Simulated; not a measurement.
# Cl₂Ga₂H₄O₂: single points with varied inputs

Aim: run Cl₂Ga₂H₄O₂ under a spread of inputs, and see what each costs and gives.

Computed with an electronic-structure code, Gaussian basis. Level: the settings change from run to run.

## (1) The relaxed structure

The structure was relaxed beforehand with PBE0-D4 in a triple-zeta def2 set.

SMILES `[Cl][Ga@H-]1[OH+][Ga@H-]([Cl])[OH+]1`, 10 atoms, charge 0, spin multiplicity 1.

Atoms are counted from 1 here; the program's logs count them from 0.

Bond lengths: Cl1–Ga2 2.155 Å, Ga2–O3 1.942 Å, Ga2–O6 1.942 Å, Ga2–H7 1.547 Å, O3–Ga4 1.942 Å, O3–H8 0.961 Å, Ga4–Cl5 2.155 Å, Ga4–O6 1.942 Å, Ga4–H9 1.547 Å, O6–H10 0.961 Å. Angles: Cl1–Ga2–O3 108.6°, Cl1–Ga2–O6 104.0°, Cl1–Ga2–H7 123.5°, O3–Ga2–O6 81.8°, O3–Ga2–H7 113.8°, O6–Ga2–H7 117.2°, Ga2–O3–Ga4 98.2°, Ga2–O3–H8 117.7°, Ga4–O3–H8 115.6°, O3–Ga4–Cl5 104.0°, O3–Ga4–O6 81.8°, O3–Ga4–H9 117.2°, Cl5–Ga4–O6 108.6°, Cl5–Ga4–H9 123.5°, O6–Ga4–H9 113.8°, Ga2–O6–Ga4 98.2°, Ga2–O6–H10 115.6°, Ga4–O6–H10 117.7°.

## (2) r2SCAN0/cc-pVTZ-DK

Set apart from the defaults: D3(BJ) dispersion.

in.yaml reads:

```yaml
crystal:
  periodic: [false, false, false]
  atoms:
    - {symbol: Cl, position_ang: [1.488093, 0.100437, 2.630269]}
    - {symbol: Ga, position_ang: [1.231020, -0.540481, 0.588890]}
    - {symbol: O, position_ang: [-0.622640, -1.058293, 0.330625]}
    - {symbol: Ga, position_ang: [-1.231028, 0.540396, -0.588384]}
    - {symbol: Cl, position_ang: [-1.490948, -0.099214, -2.629765]}
    - {symbol: O, position_ang: [0.623068, 1.057446, -0.331685]}
    - {symbol: H, position_ang: [2.241771, -1.444787, -0.154945]}
    - {symbol: H, position_ang: [-0.796457, -1.888449, -0.121090]}
    - {symbol: H, position_ang: [-2.240368, 1.444836, 0.157288]}
    - {symbol: H, position_ang: [0.797509, 1.888109, 0.118806]}
basis:
  gaussian: {orbitals: cc-pVTZ-DK}
hamiltonian: {xc: {name: r2SCAN0}, dispersion: d3bj}
output: {forces: true}
```

Started as:

```bash
dft run in.yaml --threads 4 --pin off --events-out ev --progress --plain --max-ram 11315MiB
```

Log, cut to the lines that bear on the results:

```text
Warning: the engine holds no damping parameters fitted to this dispersion correction and functional, so the run takes those fitted to r2scan0 beside the three-body term, which d3bj leaves out (hamiltonian.dispersion, under Limitations)
Functional definition: r2SCAN0
  name "r2SCAN0"
  cite "Bursch, Neugebauer, Ehlert & Grimme, J. Chem. Phys. 156, 134105 (2022) doi:10.1063/5.0086040"
  cite "Furness, Kaplan, Ning, Perdew & Sun, J. Phys. Chem. Lett. 11, 8208 (2020) doi:10.1021/acs.jpclett.0c02405"
  cite "Furness, Kaplan, Ning, Perdew & Sun, J. Phys. Chem. Lett. 11, 9248 (2020) doi:10.1021/acs.jpclett.0c03077"
  parent r2scan
[...]
2014 factors; their error is unknown
[...]
mean field -135077.43534063 eV, -4964.0041899941 hartree, gradient 4.5e-5 eV, S^2 0.000000; 0 other end points of the search recorded, 0 dependent functions left out
[...]
reference -135077.43535295 eV, -4964.0041904468 hartree; 58, 58 occupied and 212, 212 virtual orbitals, 2014 factors
Total energy: -135077.53641638 eV, -4964.0079044592 hartree
Relativity: scalar
Atom 0 at     1.488093     0.100437     2.630269 Å, force    -0.039096    -0.056685    -0.198987 eV/Å
Atom 1 at     1.231020    -0.540481     0.588890 Å, force    -0.017421    -0.031871    -0.126103 eV/Å
Atom 2 at    -0.622640    -1.058293     0.330625 Å, force     0.088415     0.009603    -0.203887 eV/Å
Atom 3 at    -1.231028     0.540396    -0.588384 Å, force     0.017169     0.031842     0.126572 eV/Å
Atom 4 at    -1.490948    -0.099214    -2.629765 Å, force     0.039414     0.056363     0.198528 eV/Å
Atom 5 at     0.623068     1.057446    -0.331685 Å, force    -0.088366    -0.009518     0.203703 eV/Å
Atom 6 at     2.241771    -1.444787    -0.154945 Å, force    -0.230395     0.211273     0.167080 eV/Å
Atom 7 at    -0.796457    -1.888449    -0.121090 Å, force     0.054075     0.253977     0.132745 eV/Å
Atom 8 at    -2.240368     1.444836     0.157288 Å, force     0.230181    -0.211817    -0.167905 eV/Å
Atom 9 at     0.797509     1.888109     0.118806 Å, force    -0.053976    -0.253167    -0.131747 eV/Å
Dipole moment:     0.000789    -0.000173    -0.000474 e Å
```

Run time: 22 s. Hardware: 4 threads of Intel Xeon Platinum 8259CL at 2.50GHz, shared host; peak memory 1.4 GiB.

Largest force 0.355 eV/Å, dipole 0.00 D.

## (3) B97/def2-SVP

This run has coordinates scaled by 1.12.

in.yaml reads:

```yaml
crystal:
  periodic: [false, false, false]
  atoms:
    - {symbol: Cl, position_ang: [1.666664, 0.112490, 2.945902]}
    - {symbol: Ga, position_ang: [1.378742, -0.605339, 0.659557]}
    - {symbol: O, position_ang: [-0.697357, -1.185288, 0.370300]}
    - {symbol: Ga, position_ang: [-1.378751, 0.605244, -0.658990]}
    - {symbol: Cl, position_ang: [-1.669862, -0.111120, -2.945337]}
    - {symbol: O, position_ang: [0.697836, 1.184340, -0.371487]}
    - {symbol: H, position_ang: [2.510784, -1.618162, -0.173538]}
    - {symbol: H, position_ang: [-0.892032, -2.115063, -0.135621]}
    - {symbol: H, position_ang: [-2.509212, 1.618216, 0.176163]}
    - {symbol: H, position_ang: [0.893210, 2.114682, 0.133063]}
basis:
  gaussian: {orbitals: def2-SVP}
hamiltonian: {xc: {name: B97}}
```

The command is unchanged.

Log, cut to the lines that bear on the results:

```text
Functional definition: B97
  name "B97"
  cite "Becke, J. Chem. Phys. 107, 8554 (1997) doi:10.1063/1.475007"
[...]
      + integral(e_c_pw_opposite_spin*poly(b97_u_opposite, cos0, cos1, cos2))
1414 factors; integrals over basis functions are off by at most 1.4e-3 eV
[...]
mean field -133930.19292513 eV, -4921.8438088531 hartree, gradient 2.2e-5 eV, S^2 0.000000; 0 other end points of the search recorded, 0 dependent functions left out
reference -133930.19295543 eV, -4921.8438099668 hartree; 58, 58 occupied and 90, 90 virtual orbitals, 1414 factors
Total energy: -133930.19295543 eV, -4921.8438099668 hartree
```

Wall time 7.5 s (4 threads of Intel Xeon Platinum 8259CL at 2.50GHz, shared host).

## (4) B2GP-PLYP/aug-pcseg-2

Options: the search for lower states set to full.

in.yaml reads:

```yaml
crystal:
  periodic: [false, false, false]
  atoms:
    - {symbol: Cl, position_ang: [1.488093, 0.100437, 2.630269]}
    - {symbol: Ga, position_ang: [1.231020, -0.540481, 0.588890]}
    - {symbol: O, position_ang: [-0.622640, -1.058293, 0.330625]}
    - {symbol: Ga, position_ang: [-1.231028, 0.540396, -0.588384]}
    - {symbol: Cl, position_ang: [-1.490948, -0.099214, -2.629765]}
    - {symbol: O, position_ang: [0.623068, 1.057446, -0.331685]}
    - {symbol: H, position_ang: [2.241771, -1.444787, -0.154945]}
    - {symbol: H, position_ang: [-0.796457, -1.888449, -0.121090]}
    - {symbol: H, position_ang: [-2.240368, 1.444836, 0.157288]}
    - {symbol: H, position_ang: [0.797509, 1.888109, 0.118806]}
basis:
  gaussian: {orbitals: aug-pcseg-2}
hamiltonian: {xc: {name: B2GP-PLYP}}
scf: {lower_state_search: full}
```

Launched as before.

Log, cut to the lines that bear on the results:

```text
Functional definition: B2GP-PLYP
  name "B2GP-PLYP"
  cite "Karton, Tarnopolsky, Lamère, Schatz & Martin, J. Phys. Chem. A 112, 12868 (2008) doi:10.1021/jp801805p"
  cite "Becke, Phys. Rev. A 38, 3098 (1988) doi:10.1103/PhysRevA.38.3098"
  cite "Lee, Yang & Parr, Phys. Rev. B 37, 785 (1988) doi:10.1103/PhysRevB.37.785"
[...]
2540 factors; integrals over basis functions are off by at most 9.2e-4 eV
[...]
mean field -133916.38406563 eV, -4921.3363426266 hartree, gradient 2.8e-6 eV, S^2 0.000000; 0 other end points of the search recorded, 0 dependent functions left out
30 core orbitals not correlated: weight in the atoms' cores, before any rotation towards them, 1.000 or more for the frozen orbitals, at most 0.000 for the correlated occupied ones
reference -133916.38423663 eV, -4921.3363489107 hartree; 28, 28 occupied and 344, 344 virtual orbitals, 2540 factors
second order -37.67667609 eV of doubles, -0.00000000 eV of singles
Total energy: -133929.94784002 eV, -4921.8348021417 hartree
```

Run time: 52 s. Hardware: 4 threads of Intel Xeon Platinum 8259CL at 2.50GHz, shared host; peak memory 2.6 GiB.

## (5) PBE0/def2-TZVPD

Changes to in.yaml since step 4:

```diff
@@ -14,4 +14,4 @@
 basis:
-  gaussian: {orbitals: aug-pcseg-2}
-hamiltonian: {xc: {name: B2GP-PLYP}}
-scf: {lower_state_search: full}
+  gaussian: {orbitals: def2-TZVPD}
+hamiltonian: {xc: {name: PBE0}}
+output: {forces: true}
```

Launched as before.

Log, cut to the lines that bear on the results:

```text
Functional definition: PBE0
  name "PBE0"
  cite "Adamo & Barone, J. Chem. Phys. 110, 6158 (1999) doi:10.1063/1.478522"
  cite "Perdew, Burke & Ernzerhof, Phys. Rev. Lett. 77, 3865 (1996) doi:10.1103/PhysRevLett.77.3865"
  parent pbe
[...]
2036 factors; their error is unknown
[...]
mean field -133943.33882819 eV, -4922.3269118802 hartree, gradient 5.1e-5 eV, S^2 0.000000; 0 other end points of the search recorded, 0 dependent functions left out
[...]
reference -133943.33888849 eV, -4922.3269140962 hartree; 58, 58 occupied and 258, 258 virtual orbitals, 2036 factors
Total energy: -133943.33888849 eV, -4922.3269140962 hartree
Atom 0 at     1.488093     0.100437     2.630269 Å, force     0.013090     0.001817     0.034363 eV/Å
Atom 1 at     1.231020    -0.540481     0.588890 Å, force     0.018408    -0.012303    -0.001737 eV/Å
Atom 2 at    -0.622640    -1.058293     0.330625 Å, force     0.000328     0.006562     0.010676 eV/Å
Atom 3 at    -1.231028     0.540396    -0.588384 Å, force    -0.018824     0.012311     0.002149 eV/Å
Atom 4 at    -1.490948    -0.099214    -2.629765 Å, force    -0.013046    -0.002036    -0.034801 eV/Å
Atom 5 at     0.623068     1.057446    -0.331685 Å, force    -0.000387    -0.006789    -0.010843 eV/Å
Atom 6 at     2.241771    -1.444787    -0.154945 Å, force     0.009091    -0.002673    -0.000717 eV/Å
Atom 7 at    -0.796457    -1.888449    -0.121090 Å, force    -0.008646    -0.019927    -0.004462 eV/Å
Atom 8 at    -2.240368     1.444836     0.157288 Å, force    -0.008949     0.002144     0.000291 eV/Å
Atom 9 at     0.797509     1.888109     0.118806 Å, force     0.008934     0.020893     0.005081 eV/Å
Dipole moment:     0.000765    -0.000170    -0.000473 e Å
```

Wall time 22 s (4 threads of Intel Xeon Platinum 8259CL at 2.50GHz, shared host); peak memory 1.8 GiB.

Largest force 0.037 eV/Å, dipole 0.00 D.

## (6) r2SCAN0/def2-SVP

Set apart from the defaults: atoms shaken by 0.03 Å, D4 dispersion.

in.yaml reads:

```yaml
crystal:
  periodic: [false, false, false]
  atoms:
    - {symbol: Cl, position_ang: [1.502257, 0.124111, 2.606227]}
    - {symbol: Ga, position_ang: [1.205557, -0.579351, 0.600364]}
    - {symbol: O, position_ang: [-0.630153, -1.013269, 0.334931]}
    - {symbol: Ga, position_ang: [-1.248984, 0.522437, -0.626266]}
    - {symbol: Cl, position_ang: [-1.453472, -0.066028, -2.603061]}
    - {symbol: O, position_ang: [0.585994, 1.054190, -0.348496]}
    - {symbol: H, position_ang: [2.252689, -1.471995, -0.145670]}
    - {symbol: H, position_ang: [-0.760053, -1.890748, -0.102061]}
    - {symbol: H, position_ang: [-2.211386, 1.497069, 0.188816]}
    - {symbol: H, position_ang: [0.773717, 1.845977, 0.125943]}
basis:
  gaussian: {orbitals: def2-SVP}
hamiltonian: {xc: {name: r2SCAN0}, dispersion: d4}
output: {forces: true}
```

The command is unchanged.

Log, cut to the lines that bear on the results:

```text
Functional definition: r2SCAN0
  name "r2SCAN0"
  cite "Bursch, Neugebauer, Ehlert & Grimme, J. Chem. Phys. 156, 134105 (2022) doi:10.1063/5.0086040"
  cite "Furness, Kaplan, Ning, Perdew & Sun, J. Phys. Chem. Lett. 11, 8208 (2020) doi:10.1021/acs.jpclett.0c02405"
  cite "Furness, Kaplan, Ning, Perdew & Sun, J. Phys. Chem. Lett. 11, 9248 (2020) doi:10.1021/acs.jpclett.0c03077"
  parent r2scan
[...]
1422 factors; integrals over basis functions are off by at most 1.2e-3 eV
[...]
mean field -133936.53792801 eV, -4922.0769834082 hartree, gradient 2.8e-5 eV, S^2 0.000000; 0 other end points of the search recorded, 0 dependent functions left out
[...]
reference -133936.53793881 eV, -4922.0769838051 hartree; 58, 58 occupied and 90, 90 virtual orbitals, 1422 factors
Total energy: -133936.64087809 eV, -4922.0807667539 hartree
Atom 0 at     1.502257     0.124111     2.606227 Å, force     0.003707    -0.000623     0.118761 eV/Å
Atom 1 at     1.205557    -0.579351     0.600364 Å, force     0.352436     0.561017    -0.499033 eV/Å
Atom 2 at    -0.630153    -1.013269     0.334931 Å, force    -0.222083    -1.950863    -0.624729 eV/Å
Atom 3 at    -1.248984     0.522437    -0.626266 Å, force    -0.191158     1.403582     1.719325 eV/Å
Atom 4 at    -1.453472    -0.066028    -2.603061 Å, force    -0.215489    -0.468384    -1.355000 eV/Å
Atom 5 at     0.585994     1.054190    -0.348496 Å, force     0.141882    -1.320697    -0.192431 eV/Å
Atom 6 at     2.252689    -1.471995    -0.145670 Å, force    -0.333914     0.160625     0.181886 eV/Å
Atom 7 at    -0.760053    -1.890748    -0.102061 Å, force    -0.047641     1.154748     0.654566 eV/Å
Atom 8 at    -2.211386     1.497069     0.188816 Å, force     0.332346    -0.535125    -0.444740 eV/Å
Atom 9 at     0.773717     1.845977     0.125943 Å, force     0.179915     0.995720     0.441395 eV/Å
Dipole moment:    -0.042621    -0.157450    -0.059538 e Å
```

It took 9 s on 4 threads of Intel Xeon Platinum 8259CL at 2.50GHz, shared host.

Largest force 2.228 eV/Å, dipole 0.83 D.

## (7) HF/def2-mTZVPP

Options: charge +1, multiplicity 2, restricted open-shell orbitals.

in.yaml reads:

```yaml
crystal:
  periodic: [false, false, false]
  atoms:
    - {symbol: Cl, position_ang: [1.488093, 0.100437, 2.630269]}
    - {symbol: Ga, position_ang: [1.231020, -0.540481, 0.588890]}
    - {symbol: O, position_ang: [-0.622640, -1.058293, 0.330625]}
    - {symbol: Ga, position_ang: [-1.231028, 0.540396, -0.588384]}
    - {symbol: Cl, position_ang: [-1.490948, -0.099214, -2.629765]}
    - {symbol: O, position_ang: [0.623068, 1.057446, -0.331685]}
    - {symbol: H, position_ang: [2.241771, -1.444787, -0.154945]}
    - {symbol: H, position_ang: [-0.796457, -1.888449, -0.121090]}
    - {symbol: H, position_ang: [-2.240368, 1.444836, 0.157288]}
    - {symbol: H, position_ang: [0.797509, 1.888109, 0.118806]}
basis:
  gaussian: {orbitals: def2-mTZVPP}
total_charge: 1
magnetization: {spin_polarized: false, initial_magnetization: 1}
hamiltonian: {xc: {name: HF}}
output: {forces: true}
```

Launched as before.

Log, cut to the lines that bear on the results:

```text
Functional definition: HF
  name "HF"
  cite "Fock, Z. Phys. 61, 126 (1930) doi:10.1007/BF01340294"
  parent pbe
[...]
1770 factors; integrals over basis functions are off by at most 7.1e-4 eV
[...]
mean field -133811.80740416 eV, -4917.4932212022 hartree, gradient 4.6e-6 eV, S^2 0.750000; 3 other end points of the search recorded, 0 dependent functions left out
[...]
reference -133811.80740416 eV, -4917.4932212022 hartree; 58, 57 occupied and 136, 137 virtual orbitals, 1770 factors
Total energy: -133811.80740416 eV, -4917.4932212022 hartree
Atom 0 at     1.488093     0.100437     2.630269 Å, force     0.360859     0.722362     2.793147 eV/Å
Atom 1 at     1.231020    -0.540481     0.588890 Å, force    -1.531126    -0.907032    -4.518305 eV/Å
Atom 2 at    -0.622640    -1.058293     0.330625 Å, force     0.946995    -0.431447     0.202602 eV/Å
Atom 3 at    -1.231028     0.540396    -0.588384 Å, force    -1.015752     0.216272    -0.835536 eV/Å
Atom 4 at    -1.490948    -0.099214    -2.629765 Å, force     0.093526    -0.022378     0.096167 eV/Å
Atom 5 at     0.623068     1.057446    -0.331685 Å, force     0.829625     0.182211     1.850121 eV/Å
Atom 6 at     2.241771    -1.444787    -0.154945 Å, force     0.267738     0.097895     0.595247 eV/Å
Atom 7 at    -0.796457    -1.888449    -0.121090 Å, force     0.074612     0.548108     0.463249 eV/Å
Atom 8 at    -2.240368     1.444836     0.157288 Å, force     0.134117     0.007661     0.186717 eV/Å
Atom 9 at     0.797509     1.888109     0.118806 Å, force    -0.160594    -0.413652    -0.833411 eV/Å
Dipole moment:     1.216559    -0.023740     1.867093 e Å
```

Wall time 63 s (4 threads of Intel Xeon Platinum 8259CL at 2.50GHz, shared host); peak memory 0.83 GiB.

Largest force 4.856 eV/Å.

## (8) B97/6-31G

Options: atoms shaken by 0.03 Å, high accuracy, the search for lower states set to full.

in.yaml reads:

```yaml
crystal:
  periodic: [false, false, false]
  atoms:
    - {symbol: Cl, position_ang: [1.502706, 0.093831, 2.580511]}
    - {symbol: Ga, position_ang: [1.217237, -0.580851, 0.544737]}
    - {symbol: O, position_ang: [-0.583499, -1.038949, 0.334287]}
    - {symbol: Ga, position_ang: [-1.225710, 0.560282, -0.565273]}
    - {symbol: Cl, position_ang: [-1.499660, -0.163608, -2.626455]}
    - {symbol: O, position_ang: [0.611717, 1.086262, -0.315766]}
    - {symbol: H, position_ang: [2.245934, -1.446407, -0.115310]}
    - {symbol: H, position_ang: [-0.855036, -1.875620, -0.116417]}
    - {symbol: H, position_ang: [-2.228610, 1.454843, 0.159019]}
    - {symbol: H, position_ang: [0.819192, 1.884431, 0.099180]}
basis:
  gaussian: {orbitals: 6-31G}
hamiltonian: {xc: {name: B97}}
accuracy: high
scf: {lower_state_search: full}
output: {forces: true}
```

Same command.

Log, cut to the lines that bear on the results:

```text
Functional definition: B97
  name "B97"
  cite "Becke, J. Chem. Phys. 107, 8554 (1997) doi:10.1063/1.475007"
[...]
      + integral(e_c_pw_opposite_spin*poly(b97_u_opposite, cos0, cos1, cos2))
2315 factors; integrals over basis functions are off by at most 1.5e-8 eV
[...]
mean field -133935.94842162 eV, -4922.0553194482 hartree, gradient 2.5e-8 eV, S^2 0.000000; 0 other end points of the search recorded, 0 dependent functions left out
[...]
reference -133935.94842515 eV, -4922.0553195779 hartree; 58, 58 occupied and 52, 52 virtual orbitals, 2315 factors
Total energy: -133935.94842515 eV, -4922.0553195779 hartree
Atom 0 at     1.502706     0.093831     2.580511 Å, force     0.185414     0.368200     1.131964 eV/Å
Atom 1 at     1.217237    -0.580851     0.544737 Å, force     0.595296     0.339278    -0.354417 eV/Å
Atom 2 at    -0.583499    -1.038949     0.334287 Å, force    -0.891494    -0.810818    -1.184147 eV/Å
Atom 3 at    -1.225710     0.560282    -0.565273 Å, force    -0.144701     0.448818     0.270502 eV/Å
Atom 4 at    -1.499660    -0.163608    -2.626455 Å, force    -0.106181    -0.192179    -0.491062 eV/Å
Atom 5 at     0.611717     1.086262    -0.315766 Å, force    -0.840765    -2.880850    -0.717502 eV/Å
Atom 6 at     2.245934    -1.446407    -0.115310 Å, force     0.481947    -0.451947    -0.409441 eV/Å
Atom 7 at    -0.855036    -1.875620    -0.116417 Å, force     0.139199     0.380328     0.676328 eV/Å
Atom 8 at    -2.228610     1.454843     0.159019 Å, force    -0.248741     0.165074     0.068795 eV/Å
Atom 9 at     0.819192     1.884431     0.099180 Å, force     0.830026     2.634096     1.008980 eV/Å
Dipole moment:    -0.059995    -0.026390    -0.024481 e Å
```

Wall time 34 s (4 threads of Intel Xeon Platinum 8259CL at 2.50GHz, shared host); peak memory 0.96 GiB.

Largest force 3.086 eV/Å, dipole 0.34 D.

## (9) CCSD(T)/6-31G

Set apart from the defaults: coordinates scaled by 1.05.

in.yaml reads:

```yaml
crystal:
  periodic: [false, false, false]
  atoms:
    - {symbol: Cl, position_ang: [1.562498, 0.105459, 2.761783]}
    - {symbol: Ga, position_ang: [1.292571, -0.567505, 0.618335]}
    - {symbol: O, position_ang: [-0.653772, -1.111207, 0.347156]}
    - {symbol: Ga, position_ang: [-1.292579, 0.567416, -0.617803]}
    - {symbol: Cl, position_ang: [-1.565496, -0.104175, -2.761254]}
    - {symbol: O, position_ang: [0.654221, 1.110318, -0.348269]}
    - {symbol: H, position_ang: [2.353860, -1.517027, -0.162692]}
    - {symbol: H, position_ang: [-0.836280, -1.982871, -0.127144]}
    - {symbol: H, position_ang: [-2.352386, 1.517078, 0.165153]}
    - {symbol: H, position_ang: [0.837385, 1.982514, 0.124747]}
basis:
  gaussian: {orbitals: 6-31G}
hamiltonian: {xc: {name: HF}}
correlation: {method: ccsd_t}
```

Same command.

Log, cut to the lines that bear on the results:

```text
Functional definition: HF
  name "HF"
  cite "Fock, Z. Phys. 61, 126 (1930) doi:10.1007/BF01340294"
  parent pbe
[...]
1064 factors; integrals over basis functions are off by at most 4.0e-4 eV
[...]
mean field -133799.16793708 eV, -4917.0287293542 hartree, gradient 2.9e-6 eV, S^2 0.000000; 0 other end points of the search recorded, 0 dependent functions left out
30 core orbitals not correlated: weight in the atoms' cores, before any rotation towards them, 1.000 or more for the frozen orbitals, at most 0.000 for the correlated occupied ones
reference -133799.16793708 eV, -4917.0287293542 hartree; 28, 28 occupied and 52, 52 virtual orbitals, 1064 factors
second order -20.65227145 eV of doubles, -0.00000000 eV of singles
cycle   1  -19.73410054 eV  change    9.2e-1 eV  update   1.3e-1
[...]
cycle   8  -20.57223349 eV  change    3.8e-5 eV  update   3.9e-5
perturbative correction -0.36203697 eV, -0.0133046132 hartree
Total energy: -133820.10220754 eV, -4917.7980496038 hartree
```

Run time: 11 s. Hardware: 4 threads of Intel Xeon Platinum 8259CL at 2.50GHz, shared host.

T1 0.012.

## (10) The runs in one table

```tsv
level	charge	multiplicity	geometry	functions	energy (eV)	time
r2SCAN0/cc-pVTZ-DK	0	1	relaxed	270	-135077.536	22 s
B97/def2-SVP	0	1	scaled	148	-133930.193	7.5 s
B2GP-PLYP/aug-pcseg-2	0	1	relaxed	402	-133929.948	52 s
PBE0/def2-TZVPD	0	1	relaxed	316	-133943.339	22 s
r2SCAN0/def2-SVP	0	1	shaken	148	-133936.641	9 s
HF/def2-mTZVPP	1	2	relaxed	194	-133811.807	63 s
B97/6-31G	0	1	shaken	110	-133935.948	34 s
CCSD(T)/6-31G	0	1	scaled	110	-133820.102	11 s
```

## (11) What came out

| quantity | value |
| --- | --- |
| runs | 8 |
| quickest | B97/def2-SVP, 7.5 s |
| slowest | HF/def2-mTZVPP, 63 s |
| spread of total energies, same state and geometry | 1147.6 eV |
| dipole, same state and geometry | 0.00 to 0.00 D |

In words: Run time spans a factor of 8, from B97/def2-SVP to HF/def2-mTZVPP. The jobs differ in tasks and options as well as level. The totals spread over 1148 eV; they can't be compared across methods or bases. Some of these runs are scalar-relativistic and others not, which shifts the totals of all-electron atoms past neon by several eV an atom and more; core potentials, where a basis has them, take the core out of the total altogether. At the PBE0-D4/def2-TZVP geometry and in the same state, the sound runs without point charges leave forces up to 0.36 eV/Å (r2SCAN0/cc-pVTZ-DK), against 3.1 eV/Å where the atoms were moved.
